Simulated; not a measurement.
# TiC+ (sextet): one geometry, many settings

What do other methods and options give for TiC+ (sextet) at this geometry, and how long do they take?

Method: the settings change from run to run; program: unnamed code, Gaussian basis.

27 further runs of the same task are left out: 12 for a known fault of the program, 7 that didn't finish, 8 set aside as unsound or not needed.

## 1. The geometry

The geometry is a PBE0/def2-TZVP stationary point (not a proven minimum) of the parent state, kept for this charge and spin.

2 atoms, charge 1, spin multiplicity 6.

Atoms are counted from 1 here; the program's logs count them from 0.

Bond lengths: Ti1–C2 1.805 Å.

Coordinates:

```xyz
2
CTi
Ti    0.0000    0.0000    0.0000
C     0.0000    0.0000    1.8052
```

## 2. MP2 on UHF/def2-SVP

in.yaml

```yaml
crystal:
  periodic: [false, false, false]
  atoms:
    - {symbol: Ti, position_ang: [0.000000, 0.000000, 0.000000]}
    - {symbol: C, position_ang: [0.000000, 0.000000, 1.805200]}
basis:
  gaussian: {orbitals: def2-SVP}
total_charge: 1
magnetization: {spin_polarized: true, initial_magnetization: 5}
correlation: {method: mp2, electrons: outside_noble_gas}
scf: {lower_state_search: off}
```

The run is started by

```
dft run in.yaml --threads 1 --pin off --events-out ev --progress --plain --max-ram 2393MiB
```

Standard output:

```text
Functional definition: HF
  name "HF"
  cite "Fock, Z. Phys. 61, 126 (1930) doi:10.1007/BF01340294"
  parent pbe
  exchange = exact_x
  correlation = 0
these checks for a lower state are left out or cut short: stability, starts, cluster_reference, orbital_swaps, neighbouring_geometries, increment
498 factors; integrals over basis functions are off by at most 8.9e-4 eV
mean field evaluation 1: about -24099.5688 eV, gradient 1.8e1 eV
mean field evaluation 2: about -24099.6641 eV, gradient 1.8e1 eV
mean field evaluation 4: about -24102.0328 eV, gradient 2.5e0 eV
mean field evaluation 8: about -24102.4001 eV, gradient 4.3e-1 eV
mean field evaluation 16: about -24102.4118 eV, gradient 1.7e-6 eV
mean field -24102.41178561 eV, -885.7472959196 hartree, gradient 1.7e-6 eV, S^2 8.754484; 0 other end points of the search recorded, 0 dependent functions left out
10 core orbitals not correlated: weight in the atoms' cores, before any rotation towards them, 0.996 or more for the frozen orbitals, at most 0.002 for the correlated occupied ones
reference -24102.41178561 eV, -885.7472959196 hartree; 6, 1 occupied and 29, 34 virtual orbitals, 498 factors
second order -2.40454604 eV of doubles, -0.00000000 eV of singles
Total energy: -24104.81633165 eV, -885.8356613568 hartree
Checks for a lower state left out: stability, starts, cluster_reference, orbital_swaps, neighbouring_geometries, increment
```

Run time: 0.27 s. Hardware: 1 thread of Arm Neoverse V2, shared host.

From the report: ⟨S²⟩ of the determinant 8.754 (pure sextet: 8.75).

## 3. MP2 on ROHF/def2-SVPD

Edit in.yaml of step 2 so:

```diff
@@ -6,5 +6,5 @@
 basis:
-  gaussian: {orbitals: def2-SVP}
+  gaussian: {orbitals: def2-SVPD}
 total_charge: 1
-magnetization: {spin_polarized: true, initial_magnetization: 5}
+magnetization: {spin_polarized: false, initial_magnetization: 5}
 correlation: {method: mp2, electrons: outside_noble_gas}
```

Same command.

Standard output (excerpt; [...] marks lines left out):

```text
Functional definition: HF
  name "HF"
  cite "Fock, Z. Phys. 61, 126 (1930) doi:10.1007/BF01340294"
  parent pbe
[...]
562 factors; integrals over basis functions are off by at most 1.2e-3 eV
[...]
mean field -24102.40702568 eV, -885.7471209955 hartree, gradient 2.2e-6 eV, S^2 8.750000; 0 other end points of the search recorded, 0 dependent functions left out
10 core orbitals not correlated: weight in the atoms' cores, before any rotation towards them, 0.996 or more for the frozen orbitals, at most 0.002 for the correlated occupied ones
reference -24102.40702568 eV, -885.7471209955 hartree; 6, 1 occupied and 38, 43 virtual orbitals, 562 factors
second order -2.56588868 eV of doubles, -0.02734439 eV of singles
Total energy: -24105.00025875 eV, -885.8424205529 hartree
Checks for a lower state left out: stability, starts, cluster_reference, orbital_swaps, neighbouring_geometries, increment
```

Run time: 0.33 s. Hardware: 1 thread of Arm Neoverse V2, shared host.

## 4. CCSD(T) on UHF/def2-SVP

in.yaml

```yaml
crystal:
  periodic: [false, false, false]
  atoms:
    - {symbol: Ti, position_ang: [0.000000, 0.000000, 0.000000]}
    - {symbol: C, position_ang: [0.000000, 0.000000, 1.805200]}
basis:
  gaussian: {orbitals: def2-SVP}
total_charge: 1
magnetization: {spin_polarized: true, initial_magnetization: 5}
correlation: {method: ccsd_t, electrons: outside_noble_gas}
scf: {omitted_lower_state_checks: [cluster_reference]}
```

Same command.

Standard output (excerpt; [...] marks lines left out):

```text
Functional definition: HF
  name "HF"
  cite "Fock, Z. Phys. 61, 126 (1930) doi:10.1007/BF01340294"
  parent pbe
[...]
498 factors; integrals over basis functions are off by at most 8.9e-4 eV
[...]
mean field -24102.41178561 eV, -885.7472959196 hartree, gradient 1.7e-6 eV, S^2 8.754484; 15 other end points of the search recorded, 0 dependent functions left out
10 core orbitals not correlated: weight in the atoms' cores, before any rotation towards them, 0.996 or more for the frozen orbitals, at most 0.002 for the correlated occupied ones
reference -24102.41178561 eV, -885.7472959196 hartree; 6, 1 occupied and 29, 34 virtual orbitals, 498 factors
second order -2.40454604 eV of doubles, -0.00000000 eV of singles
cycle   1  -2.76497284 eV  change   -3.6e-1 eV  update   7.3e-2
[...]
cycle  14  -3.07479246 eV  change    2.8e-6 eV  update   1.4e-6
perturbative correction -0.13592529 eV, -0.0049951623 hartree
Total energy: -24105.62250336 eV, -885.8652876208 hartree
Checks for a lower state left out: cluster_reference
```

Run time: 1.8 s. Hardware: 1 thread of Arm Neoverse V2, shared host.

From the report: ⟨S²⟩ of the determinant 8.754 (pure sextet: 8.75); correlation -3.2107 eV; T1 0.051; largest double amplitude 0.05.

## 5. CCSD/6-31G

in.yaml

```yaml
crystal:
  periodic: [false, false, false]
  atoms:
    - {symbol: Ti, position_ang: [0.000000, 0.000000, 0.000000]}
    - {symbol: C, position_ang: [0.000000, 0.000000, 1.805200]}
basis:
  gaussian: {orbitals: 6-31G, point_charges: [{charge: 1.00, position_ang: [4.943, 0.546, 0.703]}]}
total_charge: 1
magnetization: {spin_polarized: false, initial_magnetization: 5}
hamiltonian: {xc: {name: r2SCAN}}
correlation: {method: ccsd, electrons: outside_noble_gas}
```

The command is unchanged.

Standard output (excerpt; [...] marks lines left out):

```text
Functional definition: r2SCAN
  name "r2SCAN"
  cite "Furness, Kaplan, Ning, Perdew & Sun, J. Phys. Chem. Lett. 11, 8208 (2020) doi:10.1021/acs.jpclett.0c02405"
  cite "Furness, Kaplan, Ning, Perdew & Sun, J. Phys. Chem. Lett. 11, 9248 (2020) doi:10.1021/acs.jpclett.0c03077"
  parent r2scan
[...]
531 factors; integrals over basis functions are off by at most 2.7e-4 eV
[...]
mean field -24131.49892560 eV, -886.8162285983 hartree, gradient 1.8e-6 eV, S^2 8.750000; 12 other end points of the search recorded, 0 dependent functions left out
[...]
10 core orbitals not correlated: weight in the atoms' cores, before any rotation towards them, 0.995 or more for the frozen orbitals, at most 0.004 for the correlated occupied ones
reference -24100.72706386 eV, -885.6853835373 hartree; 6, 1 occupied and 22, 27 virtual orbitals, 531 factors
second order -2.28129474 eV of doubles, -0.52875760 eV of singles
cycle   1  -2.53823040 eV  change    2.2e-1 eV  update   1.1e-1
[...]
cycle  23  -2.82556726 eV  change    5.2e-6 eV  update   8.3e-6
Total energy: -24103.55263112 eV, -885.7892212189 hartree
```

It took 36 s on 1 thread of Arm Neoverse V2, shared host.

From the report: correlation -2.8256 eV; T1 0.043; largest double amplitude 0.04. The orbitals are Kohn-Sham ones, so correlation energy and T1 don't compare with those on Hartree-Fock orbitals.

## 6. CCSDT(Q) on UHF/def2-SVP

in.yaml

```yaml
crystal:
  periodic: [false, false, false]
  atoms:
    - {symbol: Ti, position_ang: [0.000000, 0.000000, 0.000000]}
    - {symbol: C, position_ang: [0.000000, 0.000000, 1.805200]}
basis:
  gaussian: {orbitals: def2-SVP}
total_charge: 1
magnetization: {spin_polarized: true, initial_magnetization: 5}
correlation: {method: ccsdt_q, electrons: outside_noble_gas, diis_vectors: 4}
scf: {lower_state_search: off}
output: {forces: true}
```

Same command.

Standard output (excerpt; [...] marks lines left out):

```text
Functional definition: HF
  name "HF"
  cite "Fock, Z. Phys. 61, 126 (1930) doi:10.1007/BF01340294"
  parent pbe
[...]
860 factors; integrals over basis functions are off by at most 1.4e-7 eV
[...]
mean field -24102.41182011 eV, -885.7472971876 hartree, gradient 1.7e-6 eV, S^2 8.754484; 0 other end points of the search recorded, 0 dependent functions left out
10 core orbitals not correlated: weight in the atoms' cores, before any rotation towards them, 0.996 or more for the frozen orbitals, at most 0.002 for the correlated occupied ones
reference -24102.41182011 eV, -885.7472971876 hartree; 6, 1 occupied and 29, 34 virtual orbitals, 860 factors
second order -2.40455536 eV of doubles, -0.00000000 eV of singles
cycle   1  -2.76498376 eV  change   -3.6e-1 eV  update   7.9e-2
[...]
cycle  27  -3.25504923 eV  change   -2.0e-7 eV  update   1.8e-7
perturbative correction -0.00962781 eV, -0.0003538155 hartree
[...]
Total energy: -24105.67649715 eV, -885.8672718558 hartree
Atom 0 at     0.000000     0.000000     0.000000 Å, force    -0.000000     0.000000    -5.309615 eV/Å
Atom 1 at     0.000000     0.000000     1.805200 Å, force     0.000000    -0.000000     5.309615 eV/Å
Dipole moment:     0.000000     0.000000    -0.749408 e Å
Checks for a lower state left out: starts, cluster_reference, orbital_swaps, neighbouring_geometries, increment
```

Run time: 42 s. Hardware: 1 thread of Arm Neoverse V2, shared host; peak memory 0.55 GiB.

From the report: ⟨S²⟩ of the determinant 8.754 (pure sextet: 8.75); correlation -3.2647 eV; T1 0.056; largest double amplitude 0.07.

## 7. All runs side by side

| level | correlated | functions | energy (eV) | time |
| --- | --- | --- | --- | --- |
| MP2 on UHF/def2-SVP | outside noble gas | 45 | -24104.8163 | 0.27 s |
| MP2 on ROHF/def2-SVPD | outside noble gas | 54 | -24105.0003 | 0.33 s |
| CCSD(T) on UHF/def2-SVP | outside noble gas | 45 | -24105.6225 | 1.8 s |
| CCSD/6-31G (beside a point charge, on r2SCAN orbitals) | outside noble gas | 38 | -24103.5526 | 36 s |
| CCSDT(Q) on UHF/def2-SVP | outside noble gas | 45 | -24105.6765 | 42 s |

## 8. Outcome

| quantity | value |
| --- | --- |
| runs | 5 |
| quickest | MP2 on UHF/def2-SVP, 0.27 s |
| slowest | CCSDT(Q) on UHF/def2-SVP, 42 s |

**Reading.** Total energies in different bases, with other cores or another treatment of relativity can't be set against each other. CCSDT(Q) on UHF/def2-SVP took 154 times as long as MP2 on UHF/def2-SVP; the jobs differ in more than the method.
